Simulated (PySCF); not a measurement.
# Cl₂H₂O₂Si: electronic structure in real space, part 3 of 3

Aim: take Cl₂H₂O₂Si and analyse its density (charges, bond critical points, surface potential), see where an electron leaves and enters and measure its response to a uniform field.

PySCF 2.14.0; Gaussian basis, gas phase. Earlier steps stand in the parts before.

## 5. Response to an electric field (PBE/def2-tzvp)

Contents of input.py:

```python
import numpy as np
from pyscf import gto, scf, dft
from pyscf.scf import atom_ks, atom_hf
from scipy.linalg import block_diag

def solve(mol, dm0=None, hcore=None):
    mf = (dft.UKS if mol.spin else dft.RKS)(mol, xc='pbe')
    mf.grids.level = 3
    mf = mf.density_fit(auxbasis='def2-universal-jkfit')
    mf.conv_tol, mf.max_cycle = 1e-8, 80
    if hcore is not None:
        mf.get_hcore = lambda *args: hcore
    mf.kernel(dm0)
    if not mf.converged:
        mf = mf.newton().run(mf.mo_coeff, mf.mo_occ, max_cycle=30)
    assert mf.converged, 'SCF not converged'
    return mf

mol = gto.M(atom='''
O      0.11191     1.22736    -1.32438
Si     0.00808     0.31707     0.00000
O     -0.06176     1.32655     1.26734
Cl     1.65453    -0.81294     0.01858
Cl    -1.65401    -0.82944    -0.03504
H     -0.39934     2.02611    -1.43371
H     -0.12384     1.02399     2.16992
''', basis='def2-tzvp', charge=0, spin=0, verbose=4)
field = np.array([0.004, 0.0, 0.0])  # atomic units
mol.set_common_orig(mol.atom_charges() @ mol.atom_coords() / mol.atom_charges().sum())
mf = solve(mol)
out = dict(dm0=mf.make_rdm1(), d0=mf.dip_moment(unit='AU'), e0=mf.e_tot)
for name, sign in (('p', 1), ('m', -1)):
    h = mf.get_hcore() + sign * np.einsum('x,xij->ij', field, mol.intor('int1e_r'))
    mi = solve(mol, mf.make_rdm1(), h)
    out.update({'dm' + name: mi.make_rdm1(), 'd' + name: mi.dip_moment(unit='AU'), 'e' + name: mi.e_tot})
# spherically averaged free atoms, for the promolecule
atm = atom_ks.get_atm_nrks(mol, xc='pbe')
pro = block_diag(*[(atm[a[0]][2] * atm[a[0]][3]) @ atm[a[0]][2].T for a in mol._atom])
np.savez('result.npz', pro=pro, **out)
```

Started as:

```bash
$ OMP_NUM_THREADS=1 python input.py
```

Log:

```text
[ENV] PYSCF_TMPDIR <dir>
[ENV] PYSCF_MAX_MEMORY 2200
[INPUT] verbose = 4
[INPUT] num. atoms = 7
[INPUT] num. electrons = 66
[INPUT] charge = 0
[INPUT] spin (= nelec alpha-beta = 2S) = 0
[INPUT] symmetry False subgroup None
[INPUT] Mole.unit = angstrom
[INPUT] Symbol           X                Y                Z      unit          X                Y                Z       unit  Magmom
[INPUT]  1 O      0.111910000000   1.227360000000  -1.324380000000 AA    0.211479250600   2.319374256246  -2.502715484851 Bohr   0.0
[INPUT]  2 Si     0.008080000000   0.317070000000   0.000000000000 AA    0.015268987086   0.599175462316   0.000000000000 Bohr   0.0
[INPUT]  3 O     -0.061760000000   1.326550000000   1.267340000000 AA   -0.116709485453   2.506816190542   2.394925506706 Bohr   0.0
[INPUT]  4 Cl     1.654530000000  -0.812940000000   0.018580000000 AA    3.126608564877  -1.536233955704   0.035111111394 Bohr   0.0
[INPUT]  5 Cl    -1.654010000000  -0.829440000000  -0.035040000000 AA   -3.125625907292  -1.567414436759  -0.066216003405 Bohr   0.0
[INPUT]  6 H     -0.399340000000   2.026110000000  -1.433710000000 AA   -0.754643230584   3.828792998243  -2.709319242050 Bohr   0.0
[INPUT]  7 H     -0.123840000000   1.023990000000   2.169920000000 AA   -0.234023683266   1.935060654293   4.100554512216 Bohr   0.0

nuclear repulsion = 383.630877114851
number of shells = 69
number of NR pGTOs = 297
number of NR cGTOs = 185
basis = def2-tzvp
ecp = {}

******** <class 'pyscf.df.df_jk.DFRKS'> ********
method = DFRKS
initial guess = minao
damping factor = 0
level_shift factor = 0
DIIS = <class 'pyscf.scf.diis.CDIIS'>
diis_start_cycle = 1
diis_space = 8
diis_damp = 0
SCF conv_tol = 1e-08
SCF conv_tol_grad = None
SCF max_cycles = 80
direct_scf = False
XC library pyscf.dft.libxc version 7.0.0
    S. Lehtola, C. Steigemann, M. J.T. Oliveira, and M. A.L. Marques.,  SoftwareX 7, 1–5 (2018)
XC functionals = pbe
    J. P. Perdew, K. Burke, and M. Ernzerhof.,  Phys. Rev. Lett. 77, 3865 (1996)
    J. P. Perdew, K. Burke, and M. Ernzerhof.,  Phys. Rev. Lett. 78, 1396 (1997)
    J. P. Perdew, K. Burke, and M. Ernzerhof.,  Phys. Rev. Lett. 77, 3865 (1996)
    J. P. Perdew, K. Burke, and M. Ernzerhof.,  Phys. Rev. Lett. 78, 1396 (1997)
radial grids:
    Treutler-Ahlrichs [JCP 102, 346 (1995); DOI:10.1063/1.469408] (M4) radial grids

becke partition: Becke, JCP 88, 2547 (1988); DOI:10.1063/1.454033
pruning grids: <function nwchem_prune at 0xf6a669d4b100>
grids dens level: 3
symmetrized grids: False
atomic radii adjust function: <function treutler_atomic_radii_adjust at 0xf6a669d4b060>
small_rho_cutoff = 0
Set gradient conv threshold to 0.0001
Initial guess from minao.
tot grids = 104720
init E= -1361.77670646782
  HOMO = -0.34114102218636  LUMO = -0.0517584704222787  gap/eV = 7.87450
cycle= 1 E= -1360.94762954033  delta_E= 0.829  |g|= 1.17  |ddm|= 2.39
  HOMO = -0.115418555205376  LUMO = 0.0129498588805771  gap/eV = 3.49308
cycle= 2 E= -1360.07363301592  delta_E= 0.874  |g|= 2.42  |ddm|= 2.05
  HOMO = -0.258170279395101  LUMO = -0.0240441150852707  gap/eV = 6.37090
cycle= 3 E= -1361.16852205444  delta_E= -1.09  |g|= 0.232  |ddm|= 1.61
  HOMO = -0.286987904036988  LUMO = -0.0216676558447504  gap/eV = 7.21973
cycle= 4 E= -1361.18014630459  delta_E= -0.0116  |g|= 0.104  |ddm|= 0.281
  HOMO = -0.283357407567682  LUMO = -0.021117640486732  gap/eV = 7.13591
cycle= 5 E= -1361.18201709276  delta_E= -0.00187  |g|= 0.0337  |ddm|= 0.0868
  HOMO = -0.280900542658127  LUMO = -0.0193458381691308  gap/eV = 7.11727
cycle= 6 E= -1361.18224441409  delta_E= -0.000227  |g|= 0.0128  |ddm|= 0.0303
  HOMO = -0.281407820431633  LUMO = -0.0197286090676023  gap/eV = 7.12065
cycle= 7 E= -1361.1822762004  delta_E= -3.18e-05  |g|= 0.00375  |ddm|= 0.00802
  HOMO = -0.281358707937664  LUMO = -0.0198427096183606  gap/eV = 7.11621
cycle= 8 E= -1361.18227897113  delta_E= -2.77e-06  |g|= 0.000901  |ddm|= 0.00272
  HOMO = -0.28137343157143  LUMO = -0.0198317797724659  gap/eV = 7.11691
cycle= 9 E= -1361.18227911758  delta_E= -1.46e-07  |g|= 0.000241  |ddm|= 0.000596
  HOMO = -0.281378726846762  LUMO = -0.0198344043607521  gap/eV = 7.11698
cycle= 10 E= -1361.1822791314  delta_E= -1.38e-08  |g|= 6.16e-05  |ddm|= 0.000211
  HOMO = -0.281380918639754  LUMO = -0.0198349251131643  gap/eV = 7.11703
cycle= 11 E= -1361.18227913209  delta_E= -6.96e-10  |g|= 3.07e-05  |ddm|= 6.98e-05
  HOMO = -0.281378626273334  LUMO = -0.0198346335601118  gap/eV = 7.11697
Extra cycle  E= -1361.18227913187  delta_E= 2.23e-10  |g|= 4.36e-05  |ddm|= 6e-05
converged SCF energy = -1361.18227913187
Dipole moment(X, Y, Z, A.U.): -0.30282,  0.45404,  0.50191

******** <class 'pyscf.df.df_jk.DFRKS'> ********
method = DFRKS
initial guess = minao
damping factor = 0
level_shift factor = 0
DIIS = <class 'pyscf.scf.diis.CDIIS'>
diis_start_cycle = 1
diis_space = 8
diis_damp = 0
SCF conv_tol = 1e-08
SCF conv_tol_grad = None
SCF max_cycles = 80
direct_scf = False
XC library pyscf.dft.libxc version 7.0.0
    S. Lehtola, C. Steigemann, M. J.T. Oliveira, and M. A.L. Marques.,  SoftwareX 7, 1–5 (2018)
XC functionals = pbe
    J. P. Perdew, K. Burke, and M. Ernzerhof.,  Phys. Rev. Lett. 77, 3865 (1996)
    J. P. Perdew, K. Burke, and M. Ernzerhof.,  Phys. Rev. Lett. 78, 1396 (1997)
    J. P. Perdew, K. Burke, and M. Ernzerhof.,  Phys. Rev. Lett. 77, 3865 (1996)
    J. P. Perdew, K. Burke, and M. Ernzerhof.,  Phys. Rev. Lett. 78, 1396 (1997)
radial grids:
    Treutler-Ahlrichs [JCP 102, 346 (1995); DOI:10.1063/1.469408] (M4) radial grids

becke partition: Becke, JCP 88, 2547 (1988); DOI:10.1063/1.454033
pruning grids: <function nwchem_prune at 0xf6a669d4b100>
grids dens level: 3
symmetrized grids: False
atomic radii adjust function: <function treutler_atomic_radii_adjust at 0xf6a669d4b060>
small_rho_cutoff = 0
Overwritten attributes  get_hcore  of <class 'pyscf.df.df_jk.DFRKS'>
Set gradient conv threshold to 0.0001
tot grids = 104720
init E= -1361.18106784053
  HOMO = -0.279148130833671  LUMO = -0.021604549530158  gap/eV = 7.00812
cycle= 1 E= -1361.1811537075  delta_E= -8.59e-05  |g|= 0.0338  |ddm|= 0.113
  HOMO = -0.28169820110243  LUMO = -0.0211233686798731  gap/eV = 7.09060
cycle= 2 E= -1361.18076276304  delta_E= 0.000391  |g|= 0.0529  |ddm|= 0.0785
  HOMO = -0.281045926660411  LUMO = -0.0211519928873374  gap/eV = 7.07207
cycle= 3 E= -1361.18153451568  delta_E= -0.000772  |g|= 0.00618  |ddm|= 0.0439
  HOMO = -0.280928905840386  LUMO = -0.0212566275370251  gap/eV = 7.06604
cycle= 4 E= -1361.18154127665  delta_E= -6.76e-06  |g|= 0.00265  |ddm|= 0.00471
  HOMO = -0.280948582182699  LUMO = -0.0212475686245451  gap/eV = 7.06682
cycle= 5 E= -1361.18154247499  delta_E= -1.2e-06  |g|= 0.000462  |ddm|= 0.00158
  HOMO = -0.280932196996159  LUMO = -0.0212535012813803  gap/eV = 7.06622
cycle= 6 E= -1361.18154252852  delta_E= -5.35e-08  |g|= 0.000113  |ddm|= 0.000473
  HOMO = -0.280933039208924  LUMO = -0.0212526949470816  gap/eV = 7.06626
cycle= 7 E= -1361.18154253071  delta_E= -2.19e-09  |g|= 5.43e-05  |ddm|= 8.36e-05
  HOMO = -0.280931437762314  LUMO = -0.0212518965522969  gap/eV = 7.06624
Extra cycle  E= -1361.18154252905  delta_E= 1.66e-09  |g|= 0.000112  |ddm|= 8.68e-05
converged SCF energy = -1361.18154252905
Dipole moment(X, Y, Z, A.U.): -0.06537,  0.45294,  0.50215

******** <class 'pyscf.df.df_jk.DFRKS'> ********
method = DFRKS
initial guess = minao
damping factor = 0
level_shift factor = 0
DIIS = <class 'pyscf.scf.diis.CDIIS'>
diis_start_cycle = 1
diis_space = 8
diis_damp = 0
SCF conv_tol = 1e-08
SCF conv_tol_grad = None
SCF max_cycles = 80
direct_scf = False
...
method = AtomSphAverageRKS
initial guess = vsap
damping factor = 0
level_shift factor = 0
diis_start_cycle = 1
diis_space = 12
SCF conv_tol = 1e-09
SCF conv_tol_grad = None
SCF max_cycles = 50
direct_scf = True
direct_scf_tol = 1e-13
XC library pyscf.dft.libxc version 7.0.0
    S. Lehtola, C. Steigemann, M. J.T. Oliveira, and M. A.L. Marques.,  SoftwareX 7, 1–5 (2018)
XC functionals = pbe
    J. P. Perdew, K. Burke, and M. Ernzerhof.,  Phys. Rev. Lett. 77, 3865 (1996)
    J. P. Perdew, K. Burke, and M. Ernzerhof.,  Phys. Rev. Lett. 78, 1396 (1997)
    J. P. Perdew, K. Burke, and M. Ernzerhof.,  Phys. Rev. Lett. 77, 3865 (1996)
    J. P. Perdew, K. Burke, and M. Ernzerhof.,  Phys. Rev. Lett. 78, 1396 (1997)
radial grids:
    Treutler-Ahlrichs [JCP 102, 346 (1995); DOI:10.1063/1.469408] (M4) radial grids

becke partition: Becke, JCP 88, 2547 (1988); DOI:10.1063/1.454033
pruning grids: <function nwchem_prune at 0xf6a669d4b100>
grids dens level: 3
symmetrized grids: False
atomic radii adjust function: <function treutler_atomic_radii_adjust at 0xf6a669d4b060>
User specified grid scheme (100, 434)
small_rho_cutoff = 0
Set gradient conv threshold to 3.16228e-05
tot grids = 24752
init E= 308.694253921913
cycle= 1 E= 308.692406064342  delta_E= -0.00185  |g|=    0  |ddm|= 0.11
cycle= 2 E= 308.692892135392  delta_E= 0.000486  |g|=    0  |ddm|= 0.096
cycle= 3 E= 308.690851126187  delta_E= -0.00204  |g|=    0  |ddm|= 0.0483
cycle= 4 E= 308.690853216775  delta_E= 2.09e-06  |g|=    0  |ddm|= 0.00651
cycle= 5 E= 308.690843758005  delta_E= -9.46e-06  |g|=    0  |ddm|= 0.00328
cycle= 6 E= 308.690843767228  delta_E= 9.22e-09  |g|=    0  |ddm|= 0.000431
cycle= 7 E= 308.690843725953  delta_E= -4.13e-08  |g|=    0  |ddm|= 0.000246
cycle= 8 E= 308.69084372604  delta_E= 8.75e-11  |g|=    0  |ddm|= 3.44e-05
Extra cycle  E= 308.690843726119  delta_E= 7.88e-11  |g|=    0  |ddm|= 4.01e-05
Atomic HF for atom  O  converged. SCF energy = 308.690843726119

******** <class 'pyscf.scf.atom_ks.AtomSphAverageRKS'> ********
method = AtomSphAverageRKS
initial guess = vsap
damping factor = 0
level_shift factor = 0
diis_start_cycle = 1
diis_space = 12
SCF conv_tol = 1e-09
SCF conv_tol_grad = None
SCF max_cycles = 50
direct_scf = True
direct_scf_tol = 1e-13
XC library pyscf.dft.libxc version 7.0.0
    S. Lehtola, C. Steigemann, M. J.T. Oliveira, and M. A.L. Marques.,  SoftwareX 7, 1–5 (2018)
XC functionals = pbe
    J. P. Perdew, K. Burke, and M. Ernzerhof.,  Phys. Rev. Lett. 77, 3865 (1996)
    J. P. Perdew, K. Burke, and M. Ernzerhof.,  Phys. Rev. Lett. 78, 1396 (1997)
    J. P. Perdew, K. Burke, and M. Ernzerhof.,  Phys. Rev. Lett. 77, 3865 (1996)
    J. P. Perdew, K. Burke, and M. Ernzerhof.,  Phys. Rev. Lett. 78, 1396 (1997)
radial grids:
    Treutler-Ahlrichs [JCP 102, 346 (1995); DOI:10.1063/1.469408] (M4) radial grids

becke partition: Becke, JCP 88, 2547 (1988); DOI:10.1063/1.454033
pruning grids: <function nwchem_prune at 0xf6a669d4b100>
grids dens level: 3
symmetrized grids: False
atomic radii adjust function: <function treutler_atomic_radii_adjust at 0xf6a669d4b060>
User specified grid scheme (100, 434)
small_rho_cutoff = 0
Set gradient conv threshold to 3.16228e-05
tot grids = 24008
init E= 94.4459333181709
cycle= 1 E= 94.4406533554857  delta_E= -0.00528  |g|=    0  |ddm|= 0.247
cycle= 2 E= 94.4399703948861  delta_E= -0.000683  |g|=    0  |ddm|= 0.164
cycle= 3 E= 94.4394870097963  delta_E= -0.000483  |g|=    0  |ddm|= 0.0803
cycle= 4 E= 94.439466602196  delta_E= -2.04e-05  |g|=    0  |ddm|= 0.0276
cycle= 5 E= 94.4394521904117  delta_E= -1.44e-05  |g|=    0  |ddm|= 0.0138
cycle= 6 E= 94.4394515878562  delta_E= -6.03e-07  |g|=    0  |ddm|= 0.00473
cycle= 7 E= 94.4394511629181  delta_E= -4.25e-07  |g|=    0  |ddm|= 0.00236
cycle= 8 E= 94.4394511451297  delta_E= -1.78e-08  |g|=    0  |ddm|= 0.000811
cycle= 9 E= 94.4394511325873  delta_E= -1.25e-08  |g|=    0  |ddm|= 0.000406
cycle= 10 E= 94.4394511320613  delta_E= -5.26e-10  |g|=    0  |ddm|= 0.000139
Extra cycle  E= 94.439451131836  delta_E= -2.25e-10  |g|=    0  |ddm|= 9.15e-05
Atomic HF for atom  Si  converged. SCF energy = 94.439451131836

******** <class 'pyscf.scf.atom_ks.AtomSphAverageRKS'> ********
method = AtomSphAverageRKS
initial guess = vsap
damping factor = 0
level_shift factor = 0
diis_start_cycle = 1
diis_space = 12
SCF conv_tol = 1e-09
SCF conv_tol_grad = None
SCF max_cycles = 50
direct_scf = True
direct_scf_tol = 1e-13
XC library pyscf.dft.libxc version 7.0.0
    S. Lehtola, C. Steigemann, M. J.T. Oliveira, and M. A.L. Marques.,  SoftwareX 7, 1–5 (2018)
XC functionals = pbe
    J. P. Perdew, K. Burke, and M. Ernzerhof.,  Phys. Rev. Lett. 77, 3865 (1996)
    J. P. Perdew, K. Burke, and M. Ernzerhof.,  Phys. Rev. Lett. 78, 1396 (1997)
    J. P. Perdew, K. Burke, and M. Ernzerhof.,  Phys. Rev. Lett. 77, 3865 (1996)
    J. P. Perdew, K. Burke, and M. Ernzerhof.,  Phys. Rev. Lett. 78, 1396 (1997)
radial grids:
    Treutler-Ahlrichs [JCP 102, 346 (1995); DOI:10.1063/1.469408] (M4) radial grids

becke partition: Becke, JCP 88, 2547 (1988); DOI:10.1063/1.454033
pruning grids: <function nwchem_prune at 0xf6a669d4b100>
grids dens level: 3
symmetrized grids: False
atomic radii adjust function: <function treutler_atomic_radii_adjust at 0xf6a669d4b060>
User specified grid scheme (100, 434)
small_rho_cutoff = 0
Set gradient conv threshold to 3.16228e-05
tot grids = 23744
init E= -76.3135385022479
cycle= 1 E= -76.315210078074  delta_E= -0.00167  |g|=    0  |ddm|= 0.136
cycle= 2 E= -76.3153680435814  delta_E= -0.000158  |g|=    0  |ddm|= 0.0935
cycle= 3 E= -76.3157930101522  delta_E= -0.000425  |g|=    0  |ddm|= 0.05
cycle= 4 E= -76.3157941780518  delta_E= -1.17e-06  |g|=    0  |ddm|= 0.00917
cycle= 5 E= -76.3157974768095  delta_E= -3.3e-06  |g|=    0  |ddm|= 0.00452
cycle= 6 E= -76.3157974840835  delta_E= -7.27e-09  |g|=    0  |ddm|= 0.000669
cycle= 7 E= -76.3157975052094  delta_E= -2.11e-08  |g|=    0  |ddm|= 0.000303
cycle= 8 E= -76.3157975051879  delta_E= 2.15e-11  |g|=    0  |ddm|= 3.73e-05
Extra cycle  E= -76.3157975052111  delta_E= -2.32e-11  |g|=    0  |ddm|= 4.04e-05
Atomic HF for atom  Cl  converged. SCF energy = -76.3157975052111

******** <class 'pyscf.scf.atom_ks.AtomSphAverageRKS'> ********
method = AtomSphAverageRKS
initial guess = vsap
damping factor = 0
level_shift factor = 0
diis_start_cycle = 1
diis_space = 12
SCF conv_tol = 1e-09
SCF conv_tol_grad = None
SCF max_cycles = 50
direct_scf = True
direct_scf_tol = 1e-13
XC library pyscf.dft.libxc version 7.0.0
    S. Lehtola, C. Steigemann, M. J.T. Oliveira, and M. A.L. Marques.,  SoftwareX 7, 1–5 (2018)
XC functionals = pbe
    J. P. Perdew, K. Burke, and M. Ernzerhof.,  Phys. Rev. Lett. 77, 3865 (1996)
    J. P. Perdew, K. Burke, and M. Ernzerhof.,  Phys. Rev. Lett. 78, 1396 (1997)
    J. P. Perdew, K. Burke, and M. Ernzerhof.,  Phys. Rev. Lett. 77, 3865 (1996)
    J. P. Perdew, K. Burke, and M. Ernzerhof.,  Phys. Rev. Lett. 78, 1396 (1997)
radial grids:
    Treutler-Ahlrichs [JCP 102, 346 (1995); DOI:10.1063/1.469408] (M4) radial grids

becke partition: Becke, JCP 88, 2547 (1988); DOI:10.1063/1.454033
pruning grids: <function nwchem_prune at 0xf6a669d4b100>
grids dens level: 3
symmetrized grids: False
atomic radii adjust function: <function treutler_atomic_radii_adjust at 0xf6a669d4b060>
User specified grid scheme (100, 434)
small_rho_cutoff = 0
Set gradient conv threshold to 3.16228e-05
tot grids = 26240
init E= 383.186910714976
cycle= 1 E= 383.172909558911  delta_E= -0.014  |g|=    0  |ddm|= 0.335
cycle= 2 E= 383.17253317743  delta_E= -0.000376  |g|=    0  |ddm|= 0.0516
cycle= 3 E= 383.172519228998  delta_E= -1.39e-05  |g|=    0  |ddm|= 0.0102
cycle= 4 E= 383.172518731255  delta_E= -4.98e-07  |g|=    0  |ddm|= 0.00191
cycle= 5 E= 383.172518713356  delta_E= -1.79e-08  |g|=    0  |ddm|= 0.000363
cycle= 6 E= 383.172518712714  delta_E= -6.43e-10  |g|=    0  |ddm|= 6.87e-05
Extra cycle  E= 383.172518712691  delta_E= -2.31e-11  |g|=    0  |ddm|= 1.3e-05
Atomic HF for atom  H  converged. SCF energy = 383.172518712691
```

Run time: 64 s. Hardware: 1 thread of Arm Neoverse V2, shared host; peak memory 0.63 GiB.

## 6. What the saved matrices give

Change of the density in a field of 0.21 V/Å.

The induced dipole is 0.60 D (along the field); α along this axis, from the fields in both directions, is 59 bohr³ (8.8 Å³).

Electrons gather most on Cl5 (Hirshfeld charge changes by −0.018 e) and leave Cl4 most (+0.018 e); 0.052 electrons are displaced in all.

## 7. Outcome

What follows sums up all 3 parts.

| quantity | value |
| --- | --- |
| dipole moment (PBE/def2-tzvp) | 1.88 D |
| HOMO, LUMO (PBE/def2-tzvp) | -7.66, -0.54 eV |
| polarisability along the field (PBE/def2-tzvp) | 59.4 bohr³ |

What this shows: At PBE/def2-tzvp: The highest Hirshfeld charge is on Si2 (+0.40 e), the lowest on O3 (−0.28 e). All values hold at the given geometry, in the gas phase.
